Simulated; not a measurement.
# Cr3B7ClO13: a series of runs

Aim: follow a series of runs on Cr3B7ClO13 and read the state that each reaches.

Computed with an electronic-structure code (DFT at more than one level, as each input shows, unless a step's input says otherwise).

3 further runs of the same task are left out: 3 set aside as unsound or not needed.

**1. Starting point**

It takes space group F-43c (No. 219, cubic). The conventional cell has a = 12.132 Å, b = 12.132 Å, c = 12.132 Å, α = 90.00°, β = 90.00°, γ = 90.00°. Cr (site symmetry -4) is surrounded by 4 O at 2.05 Å. Around B (site symmetry 3) lie 3 O at 1.44 Å. Around B (site symmetry -4) lie 4 O at 1.47 Å. Cl (site symmetry 23) is surrounded by 6 Cr at 3.03 Å. O (site symmetry 1) has 2 B at 1.44 to 1.47 Å and 1 Cr at 2.05 Å as nearest neighbours. O (site symmetry 23) is surrounded by 4 B at 1.68 Å.

Structure file:

```cif
data_structure
_symmetry_space_group_name_H-M 'F-43c'
_symmetry_Int_Tables_number 219
_cell_length_a 12.1320
_cell_length_b 12.1320
_cell_length_c 12.1320
_cell_angle_alpha 90.000
_cell_angle_beta 90.000
_cell_angle_gamma 90.000
_cell_volume 1785.65
loop_
_atom_site_label
_atom_site_type_symbol
_atom_site_symmetry_multiplicity
_atom_site_Wyckoff_symbol
_atom_site_fract_x
_atom_site_fract_y
_atom_site_fract_z
_atom_site_occupancy
Cr1 Cr 24 c 0.25000 0.00000 0.25000 1
B1 B 32 e 0.08010 0.41990 0.58010 1
B2 B 24 d 0.25000 0.00000 0.00000 1
Cl1 Cl 8 b 0.25000 0.25000 0.75000 1
O1 O 96 h 0.68060 0.40320 0.01990 1
O2 O 8 a 0.00000 0.00000 0.00000 1
```

**2. A run**

Input file input.yaml:

```yaml
crystal:
  lattice:
    - [0.0, 6.066, 6.066]
    - [6.066, 0.0, 6.066]
    - [6.066, 6.066, 0.0]
  atoms:
    - { symbol: Cr, position: [0.0, 0.0, 0.5], spin: 4.0 }
    - { symbol: Cr, position: [0.5, 0.5, 0.0], spin: 4.0 }
    - { symbol: Cr, position: [0.5, 0.0, 0.0], spin: 4.0 }
    - { symbol: Cr, position: [0.0, 0.5, 0.5], spin: 4.0 }
    - { symbol: Cr, position: [0.0, 0.5, 0.0], spin: 4.0 }
    - { symbol: Cr, position: [0.5, 0.0, 0.5], spin: 4.0 }
    - { symbol: B, position: [0.0801, 0.0801, 0.0801] }
    - { symbol: B, position: [0.2597, 0.5801, 0.5801] }
    - { symbol: B, position: [0.0801, 0.0801, 0.7597] }
    - { symbol: B, position: [0.5801, 0.2597, 0.5801] }
    - { symbol: B, position: [0.7597, 0.0801, 0.0801] }
    - { symbol: B, position: [0.5801, 0.5801, 0.5801] }
    - { symbol: B, position: [0.0801, 0.7597, 0.0801] }
    - { symbol: B, position: [0.5801, 0.5801, 0.2597] }
    - { symbol: B, position: [0.75, 0.25, 0.25] }
    - { symbol: B, position: [0.25, 0.75, 0.25] }
    - { symbol: B, position: [0.25, 0.75, 0.75] }
    - { symbol: B, position: [0.75, 0.25, 0.75] }
    - { symbol: B, position: [0.25, 0.25, 0.75] }
    - { symbol: B, position: [0.75, 0.75, 0.25] }
    - { symbol: Cl, position: [0.25, 0.25, 0.25] }
    - { symbol: Cl, position: [0.75, 0.75, 0.75] }
    - { symbol: O, position: [0.9361, 0.2575, 0.1037] }
    - { symbol: O, position: [0.2027, 0.6037, 0.4361] }
    - { symbol: O, position: [0.2575, 0.9361, 0.7027] }
    - { symbol: O, position: [0.6037, 0.2027, 0.7575] }
    - { symbol: O, position: [0.7027, 0.1037, 0.2575] }
    - { symbol: O, position: [0.7575, 0.4361, 0.6037] }
    - { symbol: O, position: [0.1037, 0.7027, 0.9361] }
    - { symbol: O, position: [0.4361, 0.7575, 0.2027] }
    - { symbol: O, position: [0.1037, 0.9361, 0.2575] }
    - { symbol: O, position: [0.4361, 0.2027, 0.6037] }
    - { symbol: O, position: [0.7027, 0.2575, 0.9361] }
    - { symbol: O, position: [0.7575, 0.6037, 0.2027] }
    - { symbol: O, position: [0.2575, 0.7027, 0.1037] }
    - { symbol: O, position: [0.6037, 0.7575, 0.4361] }
    - { symbol: O, position: [0.9361, 0.1037, 0.7027] }
    - { symbol: O, position: [0.2027, 0.4361, 0.7575] }
    - { symbol: O, position: [0.2027, 0.7575, 0.6037] }
    - { symbol: O, position: [0.2575, 0.1037, 0.9361] }
    - { symbol: O, position: [0.6037, 0.4361, 0.2027] }
    - { symbol: O, position: [0.9361, 0.7027, 0.2575] }
    - { symbol: O, position: [0.4361, 0.6037, 0.7575] }
    - { symbol: O, position: [0.7027, 0.9361, 0.1037] }
    - { symbol: O, position: [0.7575, 0.2027, 0.4361] }
    - { symbol: O, position: [0.1037, 0.2575, 0.7027] }
    - { symbol: O, position: [0.0, 0.0, 0.0] }
    - { symbol: O, position: [0.5, 0.5, 0.5] }
magnetization:
  spin_polarized: true
kpoints:
  mp_grid: { grid: [3, 3, 3] }
scf:
  occupations: { method: fermi_dirac, width: 0.02 }
hamiltonian:
  xc: pbe
  pseudopotentials: { kind: paw }
output:
  forces: true
  stress: true
  populations: true
  efg:
    quadrupole_moments_barn: { Cr: -0.15, B: 0.04059, Cl: -0.08112, O: -0.02558 }
    contact_densities: true
```

Command:

```
> dft run input.yaml --threads 4 --pin off --max-ram 8192MiB --backend cpu --events-out ev --progress --plain --runs-dir out
```

Output (excerpt; [...] marks lines left out):

```text
Warning: RAYON_NUM_THREADS=4 ignored (pool sized by the plan → 4); use --threads N
[...]
Pseudopotentials: kind: paw
Pseudopotential: Cr, paw, valence charge 14, recommended cutoff 420 eV (normal), Cr.paw
Pseudopotential: B, paw, valence charge 3, recommended cutoff 420 eV (normal), B.paw
Pseudopotential: Cl, paw, valence charge 7, recommended cutoff 420 eV (normal), Cl.paw
Pseudopotential: O, paw, valence charge 6, recommended cutoff 420 eV (normal), O.paw
Functional definition: PBE
[...]
Crystal: 48 atoms, lattice volume = 446.413 Å³
Basis set: ecut = 420 eV, 8657 PW (Γ), exchange–correlation on 120×120×120 points (8 copies of the dense FFT grid, shifted against one another)
Bands: 208, of which v1, the nominal top of the filled ones, is band 148 counted from 1 (147 counted from 0)
Symmetry: 24 space group operations
Space group: F-43c (ITA 219), of the structure as read, at distance tolerance 7.6e-5 Å
Magnetic group: BNS 219.85 (UNI 1587), of the structure as read, at distance tolerance 7.6e-5 Å
k-points: 4 of 27 (time reversal used)
[...]
Starting moments: Σ|m| = 24 μB on 6 of 48 sites
[...]
SCF iter   1: F=—  HF=-39416.552167 eV  |F-HF|=—  |Δ(HF+E_count)|=         —  Δρ=8.34e-2 (↑8.34e-2 ↓4.14e-2)  dr2=6.70e1  dr2_m=4.37e0  M=24.000 μB ∫|m|=25.298 μB  β_m=0.30  ethr=3.10e-3  ⟨swp⟩=6.5  Hψ=6281  notcnv=0  defer=117
[...]
spin=Collinear: Resta preconditioning applied to the charge; magnetization (m = ρ↑ − ρ↓) channel mixes plain (no charge-response kernel on spin).
[...]
WARN: an SCF from antiferromagnetic starting moments (-4.00, 4.00, -4.00, 4.00, -4.00, 4.00, 0.00, 0.00, 0.00, 0.00, 0.00, 0.00, 0.00, 0.00, 0.00, 0.00, 0.00, 0.00, 0.00, 0.00, 0.00, 0.00, 0.00, 0.00, 0.00, 0.00, 0.00, 0.00, 0.00, 0.00, 0.00, 0.00, 0.00, 0.00, 0.00, 0.00, 0.00, 0.00, [...]
--- Löwdin populations: 48 sites ---
  site symbol       q [e]    m [muB]
     0     Cr     12.9002     3.8695
     1     Cr     12.9002     3.8695
     2     Cr     12.9002     3.8695
     3     Cr     12.9002     3.8695
     4     Cr     12.9002     3.8695
     5     Cr     12.9002     3.8695
     6      B      2.4228     0.0131
     7      B      2.4228     0.0131
     8      B      2.4228     0.0131
     9      B      2.4228     0.0131
    10      B      2.4228     0.0131
    11      B      2.4228     0.0131
    12      B      2.4228     0.0131
    13      B      2.4228     0.0131
    14      B      2.4352     0.0155
    15      B      2.4352     0.0155
    16      B      2.4352     0.0155
    17      B      2.4352     0.0155
    18      B      2.4352     0.0155
    19      B      2.4352     0.0155
    20     Cl      7.5687     0.1513
    21     Cl      7.5687     0.1513
    22      O      6.4608     0.0019
    23      O      6.4608     0.0019
    24      O      6.4608     0.0019
    25      O      6.4608     0.0019
    26      O      6.4608     0.0019
    27      O      6.4608     0.0019
    28      O      6.4608     0.0019
    29      O      6.4608     0.0019
    30      O      6.4608     0.0019
    31      O      6.4608     0.0019
    32      O      6.4608     0.0019
    33      O      6.4608     0.0019
    34      O      6.4608     0.0019
    35      O      6.4608     0.0019
    36      O      6.4608     0.0019
    37      O      6.4608     0.0019
    38      O      6.4608     0.0019
    39      O      6.4608     0.0019
    40      O      6.4608     0.0019
    41      O      6.4608     0.0019
    42      O      6.4608     0.0019
    43      O      6.4608     0.0019
    44      O      6.4608     0.0019
    45      O      6.4608     0.0019
    46      O      6.3105     0.0050
    47      O      6.3105     0.0050
  spilling = 0.006044 (of n_electrons = 296.000000)
```

Caution: the run may have ended on a state that is not the lowest.

Run time: 26 s. Hardware: 4 threads of Intel Xeon 6975P-C (Granite Rapids), shared host; peak memory 2.3 GiB.

**3. Ions relaxed at fixed cell**

Changes to input.yaml since step 2:

```diff
@@ -70 +70,4 @@
     contact_densities: true
+relax:
+  f_tol: 0.02
+  max_steps: 60
```

Command:

```
> dft run input.yaml --threads 4 --pin off --max-ram 8192MiB --backend cpu --events-out ev --progress --plain --runs-dir out
```

Output (excerpt; [...] marks lines left out):

```text
Warning: output.stress: scf.convergence.dr2_threshold = 1e-7 eV (the SCF's general default) is looser than the 4.8e-9 eV advised for a printed stress (1e-10 eV for each atom of the cell: 48). What an SCF threshold leaves in a stress goes as its square root, and in the free energy as the [...]
Warning: RAYON_NUM_THREADS=4 ignored (pool sized by the plan → 4); use --threads N
[...]
[... 6 set-up lines as earlier in the session ...]
[...]
Crystal: 48 atoms, lattice volume = 446.413 Å³
Basis set: ecut = 420 eV, 8657 PW (Γ), exchange–correlation on 120×120×120 points (8 copies of the dense FFT grid, shifted against one another)
Bands: 208, of which v1, the nominal top of the filled ones, is band 148 counted from 1 (147 counted from 0)
[... 1 set-up line as earlier in the session ...]
[...]
WARN: an SCF from antiferromagnetic starting moments (-4.00, 4.00, -4.00, 4.00, -4.00, 4.00, 0.00, 0.00, 0.00, 0.00, 0.00, 0.00, 0.00, 0.00, 0.00, 0.00, 0.00, 0.00, 0.00, 0.00, 0.00, 0.00, 0.00, 0.00, 0.00, 0.00, 0.00, 0.00, 0.00, 0.00, 0.00, 0.00, 0.00, 0.00, 0.00, 0.00, 0.00, 0.00, [...]
    10      B      2.4230     0.0131
    11      B      2.4230     0.0131
    12      B      2.4230     0.0131
    13      B      2.4230     0.0131
    14      B      2.4333     0.0158
    15      B      2.4333     0.0158
    16      B      2.4333     0.0158
    17      B      2.4333     0.0158
    18      B      2.4333     0.0158
    19      B      2.4333     0.0158
    20     Cl      7.5684     0.1523
    21     Cl      7.5684     0.1523
    22      O      6.4607     0.0020
    23      O      6.4607     0.0020
    24      O      6.4607     0.0020
    25      O      6.4607     0.0020
    26      O      6.4607     0.0020
    27      O      6.4607     0.0020
    28      O      6.4607     0.0020
    29      O      6.4607     0.0020
    30      O      6.4607     0.0020
    31      O      6.4607     0.0020
    32      O      6.4607     0.0020
    33      O      6.4607     0.0020
    34      O      6.4607     0.0020
    35      O      6.4607     0.0020
    36      O      6.4607     0.0020
    37      O      6.4607     0.0020
    38      O      6.4607     0.0020
    39      O      6.4607     0.0020
    40      O      6.4607     0.0020
    41      O      6.4607     0.0020
    42      O      6.4607     0.0020
    43      O      6.4607     0.0020
    44      O      6.4607     0.0020
    45      O      6.4607     0.0020
    46      O      6.3131     0.0046
    47      O      6.3131     0.0046
  spilling = 0.006010 (of n_electrons = 296.000000)
```

Caution: the run may have ended on a state that is not the lowest.

Wall time 46 s (4 threads of Intel Xeon 6975P-C (Granite Rapids), shared host); peak memory 2.6 GiB.

**4. Functional r2SCAN at the relaxed positions**

Input file input.yaml:

```yaml
crystal:
  lattice:
    - [0.0, 6.066, 6.066]
    - [6.066, 0.0, 6.066]
    - [6.066, 6.066, 0.0]
  atoms:
    - { symbol: Cr, position: [0.0, 0.0, 0.5], spin: 4.0 }
    - { symbol: Cr, position: [0.5, 0.5, 0.0], spin: 4.0 }
    - { symbol: Cr, position: [0.5, 0.0, 0.0], spin: 4.0 }
    - { symbol: Cr, position: [0.0, 0.5, 0.5], spin: 4.0 }
    - { symbol: Cr, position: [0.0, 0.5, 0.0], spin: 4.0 }
    - { symbol: Cr, position: [0.5, 0.0, 0.5], spin: 4.0 }
    - { symbol: B, position: [0.0802417409, 0.0802417409, 0.0802417409] }
    - { symbol: B, position: [0.2592747775, 0.5802417408, 0.5802417408] }
    - { symbol: B, position: [0.0802417409, 0.0802417409, 0.7592747775] }
    - { symbol: B, position: [0.5802417408, 0.2592747775, 0.5802417408] }
    - { symbol: B, position: [0.7592747775, 0.0802417409, 0.0802417409] }
    - { symbol: B, position: [0.5802417408, 0.5802417408, 0.5802417408] }
    - { symbol: B, position: [0.0802417409, 0.7592747775, 0.0802417409] }
    - { symbol: B, position: [0.5802417408, 0.5802417408, 0.2592747775] }
    - { symbol: B, position: [0.75, 0.25, 0.25] }
    - { symbol: B, position: [0.25, 0.75, 0.25] }
    - { symbol: B, position: [0.25, 0.75, 0.75] }
    - { symbol: B, position: [0.75, 0.25, 0.75] }
    - { symbol: B, position: [0.25, 0.25, 0.75] }
    - { symbol: B, position: [0.75, 0.75, 0.25] }
    - { symbol: Cl, position: [0.25, 0.25, 0.25] }
    - { symbol: Cl, position: [0.75, 0.75, 0.75] }
    - { symbol: O, position: [0.9358772706, 0.2584339897, 0.1014012082] }
    - { symbol: O, position: [0.2042875315, 0.6014012082, 0.4358772706] }
    - { symbol: O, position: [0.2584339897, 0.9358772706, 0.7042875315] }
    - { symbol: O, position: [0.6014012082, 0.2042875315, 0.7584339897] }
    - { symbol: O, position: [0.7042875315, 0.1014012082, 0.2584339897] }
    - { symbol: O, position: [0.7584339897, 0.4358772706, 0.6014012082] }
    - { symbol: O, position: [0.1014012082, 0.7042875315, 0.9358772706] }
    - { symbol: O, position: [0.4358772706, 0.7584339897, 0.2042875315] }
    - { symbol: O, position: [0.1014012082, 0.9358772706, 0.2584339897] }
    - { symbol: O, position: [0.4358772706, 0.2042875315, 0.6014012082] }
    - { symbol: O, position: [0.7042875315, 0.2584339897, 0.9358772706] }
    - { symbol: O, position: [0.7584339897, 0.6014012082, 0.2042875315] }
    - { symbol: O, position: [0.2584339897, 0.7042875315, 0.1014012082] }
    - { symbol: O, position: [0.6014012082, 0.7584339897, 0.4358772706] }
    - { symbol: O, position: [0.9358772706, 0.1014012082, 0.7042875315] }
    - { symbol: O, position: [0.2042875315, 0.4358772706, 0.7584339897] }
    - { symbol: O, position: [0.2042875315, 0.7584339897, 0.6014012082] }
    - { symbol: O, position: [0.2584339897, 0.1014012082, 0.9358772706] }
    - { symbol: O, position: [0.6014012082, 0.4358772706, 0.2042875315] }
    - { symbol: O, position: [0.9358772706, 0.7042875315, 0.2584339897] }
    - { symbol: O, position: [0.4358772706, 0.6014012082, 0.7584339897] }
    - { symbol: O, position: [0.7042875315, 0.9358772706, 0.1014012082] }
    - { symbol: O, position: [0.7584339897, 0.2042875315, 0.4358772706] }
    - { symbol: O, position: [0.1014012082, 0.2584339897, 0.7042875315] }
    - { symbol: O, position: [0.0, 0.0, 0.0] }
    - { symbol: O, position: [0.5, 0.5, 0.5] }
magnetization:
  spin_polarized: true
kpoints:
  mp_grid: { grid: [3, 3, 3] }
scf:
  occupations: { method: fermi_dirac, width: 0.02 }
hamiltonian:
  xc: r2scan
  pseudopotentials: { kind: paw }
output:
  forces: true
  stress: true
  populations: true
  efg:
    quadrupole_moments_barn: { Cr: -0.15, B: 0.04059, Cl: -0.08112, O: -0.02558 }
    contact_densities: true
```

Command:

```
> dft run input.yaml --threads 4 --pin off --max-ram 8192MiB --backend cpu --events-out ev --progress --plain --runs-dir out
```

Output (excerpt; [...] marks lines left out):

```text
Warning: RAYON_NUM_THREADS=4 ignored (pool sized by the plan → 4); use --threads N
[...]
[... 1 set-up line as earlier in the session ...]
Pseudopotential: Cr, paw, valence charge 14, recommended cutoff 500 eV (meta_gga), Cr.paw
Pseudopotential: B, paw, valence charge 3, recommended cutoff 500 eV (meta_gga), B.paw
Pseudopotential: Cl, paw, valence charge 7, recommended cutoff 500 eV (meta_gga), Cl.paw
Pseudopotential: O, paw, valence charge 6, recommended cutoff 500 eV (meta_gga), O.paw
Functional definition: r2SCAN
[...]
Crystal: 48 atoms, lattice volume = 446.413 Å³
Basis set: ecut = 500 eV, 11311 PW (Γ), exchange–correlation on 256×256×256 points (64 copies of the dense FFT grid, shifted against one another)
Bands: 208, of which v1, the nominal top of the filled ones, is band 148 counted from 1 (147 counted from 0)
[... 2 set-up lines as earlier in the session ...]
Magnetic group: BNS 219.85 (UNI 1587), of the structure as read, at distance tolerance 7.6e-5 Å
[...]
WARN: an SCF from antiferromagnetic starting moments (-4.00, 4.00, -4.00, 4.00, -4.00, 4.00, 0.00, 0.00, 0.00, 0.00, 0.00, 0.00, 0.00, 0.00, 0.00, 0.00, 0.00, 0.00, 0.00, 0.00, 0.00, 0.00, 0.00, 0.00, 0.00, 0.00, 0.00, 0.00, 0.00, 0.00, 0.00, 0.00, 0.00, 0.00, 0.00, 0.00, 0.00, 0.00, [...]
    15      B      2.3733     0.0150
    16      B      2.3733     0.0150
    17      B      2.3733     0.0150
    18      B      2.3733     0.0150
    19      B      2.3733     0.0150
    20     Cl      7.5991     0.1381
    21     Cl      7.5991     0.1381
    22      O      6.5061     0.0004
    23      O      6.5061     0.0004
    24      O      6.5061     0.0004
    25      O      6.5061     0.0004
    26      O      6.5061     0.0004
    27      O      6.5061     0.0004
    28      O      6.5061     0.0004
    29      O      6.5061     0.0004
    30      O      6.5061     0.0004
    31      O      6.5061     0.0004
    32      O      6.5061     0.0004
    33      O      6.5061     0.0004
    34      O      6.5061     0.0004
    35      O      6.5061     0.0004
    36      O      6.5061     0.0004
    37      O      6.5061     0.0004
    38      O      6.5061     0.0004
    39      O      6.5061     0.0004
    40      O      6.5061     0.0004
    41      O      6.5061     0.0004
    42      O      6.5061     0.0004
    43      O      6.5061     0.0004
    44      O      6.5061     0.0004
    45      O      6.5061     0.0004
    46      O      6.3594     0.0028
    47      O      6.3594     0.0028
  spilling = 0.006194 (of n_electrons = 296.000000)
```

Caution: the run may have ended on a state that is not the lowest.

It took 49 s on 4 threads of Intel Xeon 6975P-C (Granite Rapids), shared host; peak memory 3.6 GiB.

**5. Results**

| step | level | volume (Å³/atom) | pressure (GPa) | gap on the mesh (eV) | largest spin moment (μB) | time |
| --- | --- | --- | --- | --- | --- | --- |
| 2 | DFT, PBE | 9.300 | 3.3 | 0.83 | 3.10 | 26 s |
| 3 | DFT, PBE | 9.300 | 2.5 | 0.83 | 3.09 | 46 s |
| 4 | DFT, r2SCAN | 9.300 | -2.0 | 1.54 | 3.15 | 49 s |

A relaxation can end in another state than it starts from.

Each row holds for the state that its run reached, which need not be the ground state, so the rows aren't joined into a trend here.

These are semilocal Kohn-Sham gaps, which aren't the measured quantity. Such gaps usually fall short of the measured ones.
